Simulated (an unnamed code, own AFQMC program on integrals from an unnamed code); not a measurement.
# Ge+ (doublet): quantum Monte Carlo beside coupled cluster, cc-pVDZ, part 2 of 2

unnamed code, Gaussian basis, and an in-house AFQMC program on its integrals; all values are calculated; cc-pVDZ, frozen cores. The steps go on from the part before.

## Step 9: CCSD(T) on UHF

in.yaml

```yaml
crystal:
  periodic: [false, false, false]
  atoms:
    - {symbol: Ge, position_ang: [0.000000, 0.000000, 0.000000]}
basis:
  gaussian: {orbitals: cc-pVDZ}
total_charge: 1
magnetization: {spin_polarized: true, initial_magnetization: 1}
correlation: {method: ccsd_t, electrons: outside_noble_gas, hamiltonian_folder: ham}
```

Launch:

```
$ dft run in.yaml --threads 1 --pin off --events-out ev --progress --plain --max-ram 1382MiB
```

The log of the run:

```text
Functional definition: HF
  name "HF"
  cite "Fock, Z. Phys. 61, 126 (1930) doi:10.1007/BF01340294"
  parent pbe
  exchange = exact_x
  correlation = 0
193 factors; integrals over basis functions are off by at most 7.6e-5 eV
mean field evaluation 1: about -56463.9675 eV, gradient 4.0e0 eV
mean field evaluation 2: about -56463.9676 eV, gradient 4.0e0 eV
mean field evaluation 4: about -56464.1214 eV, gradient 3.0e-1 eV
mean field evaluation 8: about -56464.1226 eV, gradient 1.1e-6 eV
mean field evaluation 16: about -56464.1226 eV, gradient 4.3e-2 eV
mean field evaluation 32: about -56464.1226 eV, gradient 3.6e-2 eV
mean field evaluation 64: about -56464.1226 eV, gradient 8.6e-3 eV
mean field -56464.12259581 eV, -2075.0182326391 hartree, gradient 1.6e-6 eV, S^2 0.759309; 4 other end points of the search recorded, 0 dependent functions left out
14 core orbitals not correlated: weight in the atoms' cores, before any rotation towards them, 1.000 or more for the frozen orbitals, at most 0.000 for the correlated occupied ones
reference -56464.12259581 eV, -2075.0182326391 hartree; 2, 1 occupied and 11, 12 virtual orbitals, 193 factors
second order -0.85219255 eV of doubles, -0.00000000 eV of singles
cycle   1  -1.12317895 eV  change   -2.7e-1 eV  update   5.1e-2
cycle   2  -1.26908254 eV  change   -1.5e-1 eV  update   2.1e-2
cycle   3  -1.27241840 eV  change   -3.3e-3 eV  update   3.2e-3
cycle   4  -1.27424201 eV  change   -1.8e-3 eV  update   4.7e-4
cycle   5  -1.27366040 eV  change    5.8e-4 eV  update   6.6e-5
cycle   6  -1.27387582 eV  change   -2.2e-4 eV  update   2.2e-5
cycle   7  -1.27382435 eV  change    5.1e-5 eV  update   6.3e-6
cycle   8  -1.27382676 eV  change   -2.4e-6 eV  update   4.0e-7
perturbative correction -0.01222838 eV, -0.0004493847 hartree
Total energy: -56465.40865095 eV, -2075.0654942939 hartree
```

Run time: 0.39 s. Hardware: 1 thread of Arm Neoverse V1, shared host.

From the report: ⟨S²⟩ of the determinant 0.759 (pure doublet: 0.75); correlation -1.2861 eV; T1 0.009; largest double amplitude 0.10.

This run also writes the integrals to the folder ham.

## Step 10: Phaseless AFQMC, CISD trial on UHF

It reads the integrals that the CCSD(T) run on this determinant wrote.

Launch:

```
$ afqmc ham --method phaseless --trial cisd --walkers 200 --populations 1 --least-time 40 --time-step 0.005 --steps-per-block 50 --equilibration-blocks 28 --max-blocks 300 --target-error 0.00021 --factor-cut 1e-05 --start spin_pure --seed 8964 --release-times 0.24,0.5,1,1.5 --release-step 0.02 --release-every 4 --taylor-order 6
```

The log of the run:

```text
orbitals 13  electrons 2 1  factors 69 of 193
reference energy -2075.01823264 Eh
CCSD correlation -0.04681231 Eh in 8 cycles, weight of the determinant in the CISD state 0.9520
energy of the start -2075.065033 Eh
 block  time / (1/Eh)  mean weight  energy / Eh
     1     0.250  1.0003  -2075.065063
     2     0.500  0.9999  -2075.065145
     3     0.750  1.0000  -2075.065208
     4     1.000  0.9996  -2075.065269
     5     1.250  0.9998  -2075.065377
     6     1.500  1.0001  -2075.065452
     7     1.750  1.0001  -2075.065508
     8     2.000  1.0000  -2075.065604
     9     2.250  0.9994  -2075.065596
    10     2.500  1.0003  -2075.065533
    13     3.250  1.0003  -2075.065654
    17     4.250  1.0003  -2075.065679
    21     5.250  0.9998  -2075.065458
    25     6.250  0.9997  -2075.065836
    29     7.250  0.9999  -2075.065874
    33     8.250  0.9996  -2075.065892
    37     9.250  1.0000  -2075.065622
    41    10.250  0.9997  -2075.065605
    45    11.250  1.0005  -2075.065598
    49    12.250  1.0008  -2075.065941
    53    13.250  1.0007  -2075.065506
    57    14.250  1.0001  -2075.065641
    61    15.250  1.0002  -2075.065484
    65    16.250  1.0003  -2075.065423
    69    17.250  0.9999  -2075.065324
    73    18.250  0.9997  -2075.065412
    77    19.250  0.9997  -2075.065602
    81    20.250  0.9995  -2075.065712
    85    21.250  1.0006  -2075.065760
    89    22.250  0.9984  -2075.065628
    93    23.250  0.9999  -2075.065463
    97    24.250  1.0001  -2075.065570
   101    25.250  1.0007  -2075.065550
   105    26.250  1.0002  -2075.065842
   109    27.250  0.9998  -2075.065372
   113    28.250  1.0013  -2075.065443
   117    29.250  1.0001  -2075.065645
   121    30.250  0.9998  -2075.065609
   125    31.250  0.9995  -2075.065827
   129    32.250  1.0002  -2075.065997
   133    33.250  0.9999  -2075.065607
   137    34.250  0.9996  -2075.065731
   141    35.250  1.0001  -2075.065475
   145    36.250  0.9996  -2075.065674
   149    37.250  1.0004  -2075.065771
   153    38.250  0.9999  -2075.065487
   157    39.250  0.9994  -2075.065750
   161    40.250  1.0002  -2075.065744
   165    41.250  0.9999  -2075.065793
   169    42.250  1.0002  -2075.065752
   173    43.250  1.0003  -2075.065735
   177    44.250  0.9999  -2075.065495
   181    45.250  1.0006  -2075.065651
   185    46.250  1.0004  -2075.065274
blocks merged  error / Eh  count
     1  0.000013  160
     2  0.000017  80
     4  0.000020  40
     8  0.000025  20
    16  0.000028  10
released: time / (1/Eh)  energy / Eh  error  mean overlap
  0.24  -2075.065683  0.000025  0.9952
  0.50  -2075.065683  0.000030  0.9945
  1.00  -2075.065673  0.000027  0.9950
  1.50  -2075.065706  0.000023  0.9970
energy -2075.065665 +/- 0.000025 Eh
```

Energy -56465.4133 ± 0.0007 eV. Caveats: constraint bias not in the error.

## Step 11: Phaseless AFQMC, single-determinant trial on UHF (settings varied)

It reads the integrals that the CCSD(T) run on this determinant wrote.

Launch:

```
$ afqmc ham --method phaseless --trial hf --walkers 80 --populations 1 --least-time 40 --time-step 0.01 --steps-per-block 10 --equilibration-blocks 60 --max-blocks 200 --target-error 0.00042 --factor-cut 1e-05 --start spin_pure --seed 390 --release-times 0.3,0.6,0.9,1.2 --release-step 0.05 --release-every 10 --taylor-order 4
```

The log of the run:

```text
orbitals 13  electrons 2 1  factors 69 of 193
reference energy -2075.01823264 Eh
CCSD correlation -0.04681231 Eh in 8 cycles, weight of the determinant in the CISD state 0.9520
energy of the start -2075.018310 Eh
 block  time / (1/Eh)  mean weight  energy / Eh
     1     0.100  0.9999  -2075.022740
     2     0.200  1.0008  -2075.027470
     3     0.300  1.0000  -2075.032016
     4     0.400  1.0019  -2075.034951
     5     0.500  0.9993  -2075.039188
     6     0.600  1.0002  -2075.040618
     7     0.700  1.0011  -2075.041645
     8     0.800  0.9993  -2075.045832
     9     0.900  0.9991  -2075.051657
    10     1.000  1.0011  -2075.053895
    13     1.300  0.9997  -2075.056324
    19     1.900  0.9998  -2075.058791
    25     2.500  0.9997  -2075.057487
    31     3.100  1.0012  -2075.065159
    37     3.700  1.0004  -2075.063133
    43     4.300  0.9997  -2075.058329
    49     4.900  1.0013  -2075.062346
    55     5.500  0.9991  -2075.063082
    61     6.100  1.0010  -2075.061280
    67     6.700  0.9999  -2075.063375
    73     7.300  1.0002  -2075.063108
    79     7.900  0.9992  -2075.063016
    85     8.500  0.9997  -2075.069547
    91     9.100  0.9999  -2075.075744
    97     9.700  1.0001  -2075.066687
   103    10.300  1.0008  -2075.064435
   109    10.900  0.9995  -2075.053225
   115    11.500  1.0008  -2075.055420
   121    12.100  0.9986  -2075.067748
   127    12.700  1.0007  -2075.065761
   133    13.300  0.9999  -2075.064724
   139    13.900  0.9996  -2075.059244
   145    14.500  0.9974  -2075.057339
   151    15.100  0.9991  -2075.065878
   157    15.700  1.0006  -2075.064550
   163    16.300  1.0012  -2075.057804
   169    16.900  1.0006  -2075.065866
   175    17.500  0.9999  -2075.053717
   181    18.100  0.9978  -2075.057583
   187    18.700  0.9985  -2075.054463
   193    19.300  1.0007  -2075.053128
   199    19.900  0.9991  -2075.058828
   205    20.500  0.9993  -2075.057451
   211    21.100  0.9998  -2075.066802
   217    21.700  1.0009  -2075.059247
   223    22.300  0.9997  -2075.057147
   229    22.900  1.0011  -2075.063064
   235    23.500  1.0001  -2075.062385
   241    24.100  1.0000  -2075.053900
   247    24.700  1.0000  -2075.063293
   253    25.300  1.0003  -2075.049525
   259    25.900  1.0002  -2075.057461
blocks merged  error / Eh  count
     1  0.000463  200
     2  0.000634  100
     4  0.000834  50
     8  0.001129  25
    16  0.001481  12
released: time / (1/Eh)  energy / Eh  error  mean overlap
  0.30  -2075.063726  0.001283  1.0026
  0.60  -2075.064297  0.001160  1.0086
  0.90  -2075.064647  0.001190  1.0053
  1.20  -2075.065675  0.001520  0.9961
energy -2075.061795 +/- 0.001129 Eh
```

Energy -56465.3080 ± 0.0307 eV. The run doesn't count as converged. Caveats: constraint bias not in the error; error not settled; halves of the run differ; error above the target. The error still grows with block length (0.0227 to 0.0403 eV), so the bar may be too small.

## Step 12: Free-projection AFQMC, CISD trial on UHF (settings varied)

It reads the integrals that the CCSD(T) run on this determinant wrote.

Launch:

```
$ afqmc ham --method free --trial cisd --walkers 20 --time-step 0.05 --max-blocks 30 --target-error 0.00042 --factor-cut 1e-05 --seed 3641 --times 0,2,5,8,12 --taylor-order 6
```

The log of the run:

```text
orbitals 13  electrons 2 1  factors 69 of 193
reference energy -2075.01823264 Eh
CCSD correlation -0.04681231 Eh in 8 cycles, weight of the determinant in the CISD state 0.9520
repeat  energy at the last time / Eh  error
    10  -2075.065581  0.000184
    20  -2075.065631  0.000120
    30  -2075.065706  0.000105
time / (1/Eh)  energy / Eh  error  mean overlap
  0.00  -2075.065047  0.000001  1.0508
  2.00  -2075.065608  0.000053  1.1020
  5.00  -2075.065737  0.000056  1.0742
  8.00  -2075.065639  0.000078  1.0443
 12.00  -2075.065706  0.000105  1.1355
energy -2075.065706 +/- 0.000105 Eh
```

Energy -56465.4144 ± 0.0029 eV. Caveats: remainder of the start not in the error.

## Step 13: All levels side by side

The full CI on restricted orbitals is not used as the yardstick for these unrestricted rows.

On the UHF determinant, counted from CCSD(T) (a yardstick, not exact):

| level | energy (eV) | from CCSD(T) (meV) | statistical error (meV) |
| --- | --- | --- | --- |
| HF | -56464.1226 | +1286.1 |  |
| MP2 | -56464.9748 | +433.9 |  |
| CCSD | -56465.3964 | +12.2 |  |
| CCSD(T) | -56465.4087 | 0.0 |  |
| Phaseless AFQMC, CISD trial, step 0.005, 200 walkers | -56465.4133 | -4.6 | 0.7 |

The functionals' totals stand on their own zeros and serve differences with other points: PBE -56498.535 eV; r2SCAN -56506.526 eV; PBE0 -56499.966 eV; B3LYP -56508.450 eV; wB97M-V -56504.275 eV; B2PLYP -56496.067 eV.

## Step 14: Summary of results

The summary covers parts 1 to 2.

| quantity | value |
| --- | --- |
| Phaseless AFQMC, CISD trial on UHF from CCSD(T) | -4.6 ± 0.7 meV |

On UHF the phaseless walk with the CISD trial lies -4.6 meV from CCSD(T), 7 times its error bar. Error bars are statistical and leave out the constraint, the time step and what remains of the start.
